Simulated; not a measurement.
# CH5AlOSi: one molecule under many settings, part 2 of 2

Gaussian basis; the settings change from run to run. Earlier steps stand in the parts before.

## Step 6: B3LYP/6-31++G**

Options: charge +1, multiplicity 2, restricted open-shell orbitals, atoms shaken by 0.15 Å, D3(BJ) with three-body dispersion.

in.yaml reads:

```yaml
crystal:
  periodic: [false, false, false]
  atoms:
    - {symbol: O, position_ang: [-0.519671, 0.640673, -2.219507]}
    - {symbol: Si, position_ang: [0.025232, 0.906735, -0.431015]}
    - {symbol: C, position_ang: [0.706982, -0.717897, 0.218339]}
    - {symbol: Al, position_ang: [-0.854898, -0.192022, 1.381556]}
    - {symbol: H, position_ang: [-0.979193, 1.434045, -2.138673]}
    - {symbol: H, position_ang: [0.721476, 1.658266, -0.033161]}
    - {symbol: H, position_ang: [1.986279, -1.081810, 0.472442]}
    - {symbol: H, position_ang: [0.047844, -1.704705, 0.010612]}
    - {symbol: H, position_ang: [-1.252762, -0.731232, 2.693467]}
basis:
  gaussian: {orbitals: "6-31++G**"}
total_charge: 1
magnetization: {spin_polarized: false, initial_magnetization: 1}
hamiltonian: {xc: {name: B3LYP}, dispersion: d3bjatm}
```

Run with:

```sh
$ dft run in.yaml --threads 2 --pin off --events-out ev --progress --plain --max-ram 4352MiB
```

Standard output (excerpt; [...] marks lines left out):

```text
Functional definition: B3LYP
  name "B3LYP"
  cite "Stephens, Devlin, Chabalowski & Frisch, J. Phys. Chem. 98, 11623 (1994) doi:10.1021/j100096a001"
  cite "Becke, Phys. Rev. A 38, 3098 (1988) doi:10.1103/PhysRevA.38.3098"
  cite "Lee, Yang & Parr, Phys. Rev. B 37, 785 (1988) doi:10.1103/PhysRevB.37.785"
  cite "Vosko, Wilk & Nusair, Can. J. Phys. 58, 1200 (1980) doi:10.1139/p80-159"
[...]
1133 factors; their error is unknown
[...]
mean field -17627.28191699 eV, -647.7906622485 hartree, gradient 1.1e-5 eV, S^2 0.750000; 4 other end points of the search recorded, 0 dependent functions left out
reference -17627.28228778 eV, -647.7906758749 hartree; 23, 22 occupied and 91, 92 virtual orbitals, 1133 factors
Total energy: -17627.62337417 eV, -647.8032105683 hartree
```

Wall time 6.5 s (2 threads of Intel Xeon Platinum 8488C, shared host); peak memory 0.36 GiB.

## Step 7: B3LYP5/x2c-TZVPPall

in.yaml reads:

```yaml
crystal:
  periodic: [false, false, false]
  atoms:
    - {symbol: O, position_ang: [-0.295680, 0.694420, -2.040651]}
    - {symbol: Si, position_ang: [0.085057, 0.739541, -0.432910]}
    - {symbol: C, position_ang: [0.687407, -0.851047, 0.350464]}
    - {symbol: Al, position_ang: [-0.816351, -0.252362, 1.475525]}
    - {symbol: H, position_ang: [-0.927785, 1.341757, -2.356924]}
    - {symbol: H, position_ang: [1.036194, 1.852269, -0.141540]}
    - {symbol: H, position_ang: [1.738241, -1.101584, 0.482706]}
    - {symbol: H, position_ang: [0.171301, -1.710704, -0.117146]}
    - {symbol: H, position_ang: [-1.589885, -0.758688, 2.763476]}
basis:
  gaussian: {orbitals: x2c-TZVPPall}
hamiltonian: {xc: {name: B3LYP5}}
output: {forces: true}
```

Launched as before.

Standard output (excerpt; [...] marks lines left out):

```text
Functional definition: B3LYP5
  name "B3LYP5"
  cite "Stephens, Devlin, Chabalowski & Frisch, J. Phys. Chem. 98, 11623 (1994) doi:10.1021/j100096a001"
  cite "Becke, Phys. Rev. A 38, 3098 (1988) doi:10.1103/PhysRevA.38.3098"
  cite "Lee, Yang & Parr, Phys. Rev. B 37, 785 (1988) doi:10.1103/PhysRevB.37.785"
  cite "Vosko, Wilk & Nusair, Can. J. Phys. 58, 1200 (1980) doi:10.1139/p80-159"
[...]
1214 factors; their error is unknown
[...]
mean field -17668.40983682 eV, -649.3020854248 hartree, gradient 4.5e-5 eV, S^2 0.000000; 0 other end points of the search recorded, 0 dependent functions left out
[...]
reference -17668.41011651 eV, -649.3020957032 hartree; 23, 23 occupied and 193, 193 virtual orbitals, 1214 factors
Total energy: -17668.41011651 eV, -649.3020957032 hartree
Relativity: scalar
Atom 0 at    -0.295680     0.694420    -2.040651 Å, force    -0.031573     0.005054    -0.150119 eV/Å
Atom 1 at     0.085057     0.739541    -0.432910 Å, force     0.101981     0.161993     0.134367 eV/Å
Atom 2 at     0.687407    -0.851047     0.350464 Å, force     0.057587    -0.160826    -0.019634 eV/Å
Atom 3 at    -0.816351    -0.252362     1.475525 Å, force    -0.108308    -0.025081     0.169341 eV/Å
Atom 4 at    -0.927785     1.341757    -2.356924 Å, force    -0.027962     0.021803    -0.068445 eV/Å
Atom 5 at     1.036194     1.852269    -0.141540 Å, force    -0.043265    -0.050922    -0.027498 eV/Å
Atom 6 at     1.738241    -1.101584     0.482706 Å, force    -0.046160     0.005018    -0.006215 eV/Å
Atom 7 at     0.171301    -1.710704    -0.117146 Å, force     0.062913     0.023485     0.022898 eV/Å
Atom 8 at    -1.589885    -0.758688     2.763476 Å, force     0.034788     0.019476    -0.054696 eV/Å
Dipole moment:    -0.208619     0.087745     0.115227 e Å
```

Wall time 4.7 s (2 threads of Intel Xeon Platinum 8488C, shared host); peak memory 0.54 GiB.

Largest force 0.234 eV/Å, dipole 1.22 D.

## Step 8: LC-wPBE/ANO-RCC-VTZP

Changes to in.yaml since step 7:

```diff
@@ -13,4 +13,4 @@
 basis:
-  gaussian: {orbitals: x2c-TZVPPall}
-hamiltonian: {xc: {name: B3LYP5}}
+  gaussian: {orbitals: ANO-RCC-VTZP}
+hamiltonian: {xc: {name: LC-wPBE}}
 output: {forces: true}
```

The command is unchanged.

Standard output (excerpt; [...] marks lines left out):

```text
Functional definition: LC-wPBE
  name "LC-wPBE"
  cite "Vydrov & Scuseria, J. Chem. Phys. 125, 234109 (2006) doi:10.1063/1.2409292"
  cite "Heyd & Scuseria, J. Chem. Phys. 120, 7274 (2004) doi:10.1063/1.1668634"
  cite "Ernzerhof & Perdew, J. Chem. Phys. 109, 3313 (1998) doi:10.1063/1.476928"
  cite "Perdew, Burke & Ernzerhof, Phys. Rev. Lett. 77, 3865 (1996) doi:10.1103/PhysRevLett.77.3865"
  parent pbe
[...]
1418 factors; their error is unknown
520 factors; integrals over basis functions are off by at most 3.9e-5 eV
[...]
mean field -17665.50830079 eV, -649.1954559426 hartree, gradient 6.5e-5 eV, S^2 0.000000; 0 other end points of the search recorded, 0 dependent functions left out
[...]
reference -17665.50830081 eV, -649.1954559430 hartree; 23, 23 occupied and 175, 175 virtual orbitals, 1418 factors
Total energy: -17665.50830081 eV, -649.1954559430 hartree
Relativity: scalar
Atom 0 at    -0.295680     0.694420    -2.040651 Å, force    -0.119573     0.109498    -0.129717 eV/Å
Atom 1 at     0.085057     0.739541    -0.432910 Å, force     0.039877    -0.116175     0.448286 eV/Å
Atom 2 at     0.687407    -0.851047     0.350464 Å, force    -0.080566    -0.027849     0.029563 eV/Å
Atom 3 at    -0.816351    -0.252362     1.475525 Å, force     0.155941    -0.028012    -0.160255 eV/Å
Atom 4 at    -0.927785     1.341757    -2.356924 Å, force     0.065607    -0.082462    -0.009093 eV/Å
Atom 5 at     1.036194     1.852269    -0.141540 Å, force    -0.066998    -0.070431    -0.059220 eV/Å
Atom 6 at     1.738241    -1.101584     0.482706 Å, force    -0.113136     0.037618    -0.001498 eV/Å
Atom 7 at     0.171301    -1.710704    -0.117146 Å, force     0.055806     0.098377     0.020843 eV/Å
Atom 8 at    -1.589885    -0.758688     2.763476 Å, force     0.063042     0.079436    -0.138908 eV/Å
Dipole moment:    -0.227796     0.079498     0.169693 e Å
```

Run time: 13 s. Hardware: 2 threads of Intel Xeon Platinum 8488C, shared host; peak memory 0.53 GiB.

Largest force 0.465 eV/Å, dipole 1.42 D.

## Step 9: B97/6-31++G**

Changes to in.yaml since step 8:

```diff
@@ -13,4 +13,4 @@
 basis:
-  gaussian: {orbitals: ANO-RCC-VTZP}
-hamiltonian: {xc: {name: LC-wPBE}}
+  gaussian: {orbitals: "6-31++G**"}
+hamiltonian: {xc: {name: B97}}
 output: {forces: true}
```

Same command.

Standard output (excerpt; [...] marks lines left out):

```text
Functional definition: B97
  name "B97"
  cite "Becke, J. Chem. Phys. 107, 8554 (1997) doi:10.1063/1.475007"
[...]
      + integral(e_c_pw_opposite_spin*poly(b97_u_opposite, cos0, cos1, cos2))
991 factors; integrals over basis functions are off by at most 8.2e-4 eV
[...]
mean field -17635.89605129 eV, -648.1072258453 hartree, gradient 2.1e-5 eV, S^2 0.000000; 0 other end points of the search recorded, 0 dependent functions left out
[...]
reference -17635.89610392 eV, -648.1072277793 hartree; 23, 23 occupied and 91, 91 virtual orbitals, 991 factors
Total energy: -17635.89610392 eV, -648.1072277793 hartree
Atom 0 at    -0.295680     0.694420    -2.040651 Å, force    -0.087081    -0.126900    -0.727540 eV/Å
Atom 1 at     0.085057     0.739541    -0.432910 Å, force     0.210517     0.314640     0.527156 eV/Å
Atom 2 at     0.687407    -0.851047     0.350464 Å, force     0.094475    -0.170528     0.012243 eV/Å
Atom 3 at    -0.816351    -0.252362     1.475525 Å, force    -0.209814    -0.010957     0.314323 eV/Å
Atom 4 at    -0.927785     1.341757    -2.356924 Å, force    -0.149396     0.141168    -0.141141 eV/Å
Atom 5 at     1.036194     1.852269    -0.141540 Å, force     0.032508     0.036951     0.002603 eV/Å
Atom 6 at     1.738241    -1.101584     0.482706 Å, force     0.171374    -0.036536     0.039027 eV/Å
Atom 7 at     0.171301    -1.710704    -0.117146 Å, force    -0.019729    -0.130510    -0.074633 eV/Å
Atom 8 at    -1.589885    -0.758688     2.763476 Å, force    -0.042853    -0.017327     0.047962 eV/Å
Dipole moment:    -0.227856     0.100239     0.154135 e Å
```

Run time: 4.9 s. Hardware: 2 threads of Intel Xeon Platinum 8488C, shared host; peak memory 0.26 GiB.

Largest force 0.744 eV/Å, dipole 1.41 D.

## Step 10: HSE06/STO-3G

Options: unrestricted orbitals, a point charge of 2.00 e beside it.

Changes to in.yaml since step 9:

```diff
@@ -13,4 +13,4 @@
 basis:
-  gaussian: {orbitals: "6-31++G**"}
-hamiltonian: {xc: {name: B97}}
-output: {forces: true}
+  gaussian: {orbitals: STO-3G, point_charges: [{charge: 2.00, position_ang: [5.667, 0.066, -0.116]}]}
+magnetization: {spin_polarized: true, initial_magnetization: 0}
+hamiltonian: {xc: {name: HSE06}}
```

Same command.

Standard output (excerpt; [...] marks lines left out):

```text
Functional definition: HSE06
  name "HSE06"
  cite "Heyd, Scuseria & Ernzerhof, J. Chem. Phys. 118, 8207 (2003) doi:10.1063/1.1564060"
  cite "Krukau, Vydrov, Izmaylov & Scuseria, J. Chem. Phys. 125, 224106 (2006) doi:10.1063/1.2404663"
  cite "Heyd & Scuseria, J. Chem. Phys. 120, 7274 (2004) doi:10.1063/1.1668634"
  cite "Ernzerhof & Perdew, J. Chem. Phys. 109, 3313 (1998) doi:10.1063/1.476928"
  cite "Perdew, Burke & Ernzerhof, Phys. Rev. Lett. 77, 3865 (1996) doi:10.1103/PhysRevLett.77.3865"
  parent pbe
[...]
  # The whole range is PBE's own exchange, as in plane waves. The composition of these papers is wPBEh.
[...]
397 factors; integrals over basis functions are off by at most 5.6e-5 eV
70 factors; integrals over basis functions are off by at most 1.9e-7 eV
[...]
mean field -17415.83111347 eV, -640.0199885458 hartree, gradient 7.7e-6 eV, S^2 0.000000; 0 other end points of the search recorded, 0 dependent functions left out
reference -17415.83113658 eV, -640.0199893948 hartree; 23, 23 occupied and 10, 10 virtual orbitals, 397 factors
Total energy: -17415.83113658 eV, -640.0199893948 hartree
```

Run time: 0.9 s. Hardware: 2 threads of Intel Xeon Platinum 8488C, shared host.

⟨S²⟩ 0.000.

## Step 11: The runs in one table

| level | charge | multiplicity | geometry | functions | energy (eV) | time |
| --- | --- | --- | --- | --- | --- | --- |
| CAM-B3LYP/ANO-RCC-VTZP | 0 | 1 | relaxed | 198 | -17671.260 | 8 s |
| PBE0-DH/STO-3G | 1 | 2 | shaken | 33 | -17405.611 | 3.5 s |
| PBE0/aug-pcseg-2 | 1 | 2 | scaled | 307 | -17623.396 | 17 s |
| wPBEh/def2-SVPD | 0 | 1 | relaxed | 131 | -17624.003 | 10 s |
| B3LYP/6-31++G** | 1 | 2 | shaken | 114 | -17627.623 | 6.5 s |
| B3LYP5/x2c-TZVPPall | 0 | 1 | relaxed | 216 | -17668.410 | 4.7 s |
| LC-wPBE/ANO-RCC-VTZP | 0 | 1 | relaxed | 198 | -17665.508 | 13 s |
| B97/6-31++G** | 0 | 1 | relaxed | 114 | -17635.896 | 4.9 s |
| HSE06/STO-3G | 0 | 1 | relaxed, point charge | 33 | -17415.831 | 0.9 s |

## Step 12: What came out

This closing draws on all 2 parts.

```
                                         quantity                   value
                                             runs                       9
                                         quickest     HSE06/STO-3G, 0.9 s
                                          slowest  PBE0/aug-pcseg-2, 17 s
spread of total energies, same state and geometry                 47.3 eV
                  dipole, same state and geometry          1.22 to 1.42 D
```

**Reading.** PBE0/aug-pcseg-2 took 19 times as long as HSE06/STO-3G. The jobs differ in tasks and options as well as level. The totals spread over 47 eV; they can't be compared across methods or bases. Some of these runs are scalar-relativistic and others not, which shifts the totals of all-electron atoms past neon by eV; core potentials, where a basis has them, take the core out of the total altogether. At the PBE0-D4/def2-TZVP geometry and in the same state, runs without warnings or point charges leave forces up to 0.83 eV/Å (wPBEh/def2-SVPD). At that geometry and state the dipole changes by 16 % between the lowest and highest value.
